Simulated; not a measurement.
# Ionisation energy and size from Hf to Au

How do ionisation energy and radius run along this set of elements? Each needs two runs, the species and its ion; the difference of their energies is the Δ-SCF value.

The numbers are computed with a radial shooting solver on a logarithmic mesh, Libxc functionals (scalar-relativistic Kohn-Sham, r2SCAN, spin-polarised, spherical densities, finite nucleus; open shells are filled with parallel spins first), except any that are marked as measured or tabulated.

### 1 What is computed

- species: Hf, Ta, W, Re, Os, Ir, Pt, Au
- runs: 16, each species and its next ion

### 2 Hf, [Xe] 4f14 5d2 6s2

Input:

```text
Z 72
configuration [Xe] 4f14 5d2 6s2
relativity scalar-relativistic
functional r2scan,r2scan
spin polarised
nucleus finite rms 5.347 fm
c 137.035999084
```

### 3 Hf⁺, [Xe] 4f14 5d1 6s2

Settings, as their differences from step 2:

```diff
@@ -1,3 +1,3 @@
 Z 72
-configuration [Xe] 4f14 5d2 6s2
+configuration [Xe] 4f14 5d1 6s2
 relativity scalar-relativistic
```

### 4 Ta, [Xe] 4f14 5d3 6s2

Input:

```text
Z 73
configuration [Xe] 4f14 5d3 6s2
relativity scalar-relativistic
functional r2scan,r2scan
spin polarised
nucleus finite rms 5.3507 fm
c 137.035999084
```

### 5 Ta⁺, [Xe] 4f14 5d3 6s1

Settings, as their differences from step 4:

```diff
@@ -1,3 +1,3 @@
 Z 73
-configuration [Xe] 4f14 5d3 6s2
+configuration [Xe] 4f14 5d3 6s1
 relativity scalar-relativistic
```

### 6 W, [Xe] 4f14 5d4 6s2

Input:

```text
Z 74
configuration [Xe] 4f14 5d4 6s2
relativity scalar-relativistic
functional r2scan,r2scan
spin polarised
nucleus finite rms 5.3658 fm
c 137.035999084
```

### 7 W⁺, [Xe] 4f14 5d4 6s1

Settings, as their differences from step 6:

```diff
@@ -1,3 +1,3 @@
 Z 74
-configuration [Xe] 4f14 5d4 6s2
+configuration [Xe] 4f14 5d4 6s1
 relativity scalar-relativistic
```

### 8 Re, [Xe] 4f14 5d5 6s2

Input:

```text
Z 75
configuration [Xe] 4f14 5d5 6s2
relativity scalar-relativistic
functional r2scan,r2scan
spin polarised
nucleus finite rms 5.3698 fm
c 137.035999084
```

### 9 Re⁺, [Xe] 4f14 5d5 6s1

Settings, as their differences from step 8:

```diff
@@ -1,3 +1,3 @@
 Z 75
-configuration [Xe] 4f14 5d5 6s2
+configuration [Xe] 4f14 5d5 6s1
 relativity scalar-relativistic
```

### 10 Os, [Xe] 4f14 5d6 6s2

Input:

```text
Z 76
configuration [Xe] 4f14 5d6 6s2
relativity scalar-relativistic
functional r2scan,r2scan
spin polarised
nucleus finite rms 5.4126 fm
c 137.035999084
```

### 11 Os⁺, [Xe] 4f14 5d6 6s1

Settings, as their differences from step 10:

```diff
@@ -1,3 +1,3 @@
 Z 76
-configuration [Xe] 4f14 5d6 6s2
+configuration [Xe] 4f14 5d6 6s1
 relativity scalar-relativistic
```

### 12 Ir, [Xe] 4f14 5d7 6s2

Input:

```text
Z 77
configuration [Xe] 4f14 5d7 6s2
relativity scalar-relativistic
functional r2scan,r2scan
spin polarised
nucleus finite rms 5.4032 fm
c 137.035999084
```

### 13 Ir⁺, [Xe] 4f14 5d7 6s1

Settings, as their differences from step 12:

```diff
@@ -1,3 +1,3 @@
 Z 77
-configuration [Xe] 4f14 5d7 6s2
+configuration [Xe] 4f14 5d7 6s1
 relativity scalar-relativistic
```

### 14 Pt, [Xe] 4f14 5d9 6s1

Input:

```text
Z 78
configuration [Xe] 4f14 5d9 6s1
relativity scalar-relativistic
functional r2scan,r2scan
spin polarised
nucleus finite rms 5.427 fm
c 137.035999084
```

### 15 Pt⁺, [Xe] 4f14 5d9

Settings, as their differences from step 14:

```diff
@@ -1,3 +1,3 @@
 Z 78
-configuration [Xe] 4f14 5d9 6s1
+configuration [Xe] 4f14 5d9
 relativity scalar-relativistic
```

### 16 Au, [Xe] 4f14 5d10 6s1

Input:

```text
Z 79
configuration [Xe] 4f14 5d10 6s1
relativity scalar-relativistic
functional r2scan,r2scan
spin polarised
nucleus finite rms 5.4371 fm
c 137.035999084
```

### 17 Au⁺, [Xe] 4f14 5d10

Settings, as their differences from step 16:

```diff
@@ -1,3 +1,3 @@
 Z 79
-configuration [Xe] 4f14 5d10 6s1
+configuration [Xe] 4f14 5d10
 relativity scalar-relativistic
```

Q: Predict the outcome of this session. Wanted: for each run, species; configuration; Δ-SCF; NIST; −ε(HOMO); its level; widest level; its <r>.

**Answer**, as computed:

```csv
species,configuration,Δ-SCF (eV),NIST (eV),−ε(HOMO) (eV),its level,widest level,its <r> (bohr)
Hf,[Xe] 4f14 5d2 6s2,6.934,6.825 (exp.),3.177,5d,6s,3.63
Ta,[Xe] 4f14 5d3 6s2,7.020,7.550 (exp.),4.432,5d,6s,3.53
W,[Xe] 4f14 5d4 6s2,7.155,7.864 (exp.),4.850,6s,6s,3.45
Re,[Xe] 4f14 5d5 6s2,7.269,7.834 (exp.),4.912,6s,6s,3.38
Os,[Xe] 4f14 5d6 6s2,8.161,8.438 (exp.),4.444,5d,6s,3.16
Ir,[Xe] 4f14 5d7 6s2,8.820,8.967 (exp.),5.973,5d,6s,3.00
Pt,[Xe] 4f14 5d9 6s1,9.510,8.959 (exp.),5.604,5d,6s,2.86
Au,[Xe] 4f14 5d10 6s1,9.548,9.226 (exp.),6.375,6s,6s,2.81
```

What this shows: Reference values: NIST Atomic Spectra Database (exp. measured, semi-emp. semi-empirical, theory a theoretical value adopted there). By these runs, which need not match the measured order, Au holds its electron most tightly (9.548 eV) and Hf least (6.934 eV); the widest outer orbital is the 6s of Hf. The Δ-SCF values miss the measured or semi-empirical entries by -2.1 % in the signed mean; the largest miss is -9.0 % (W). For Hf, Ta, Os, Ir, Pt the highest level isn't the widest one, so −ε(HOMO) and <r> belong to different orbitals, and Δ-SCF follows the ion's typed configuration. Open shells are spherical and high-spin; term and fine-structure splittings are not resolved. Spin-orbit splitting is averaged out at the scalar-relativistic level.

**Sources of the measured values.**

From NIST Atomic Spectra Database: ionisation energy of Hf 6.82507 eV; ionisation energy of Ta 7.54957 eV; ionisation energy of W 7.86403 eV; ionisation energy of Re 7.83352 eV; ionisation energy of Os 8.43823 eV; ionisation energy of Ir 8.96702 eV; ionisation energy of Pt 8.95883 eV; ionisation energy of Au 9.22555 eV.

Time and hardware: 16 timed runs behind this needed 0.32 to 0.39 s of wall time each (median 0.35 s), on one thread (processor not recorded).
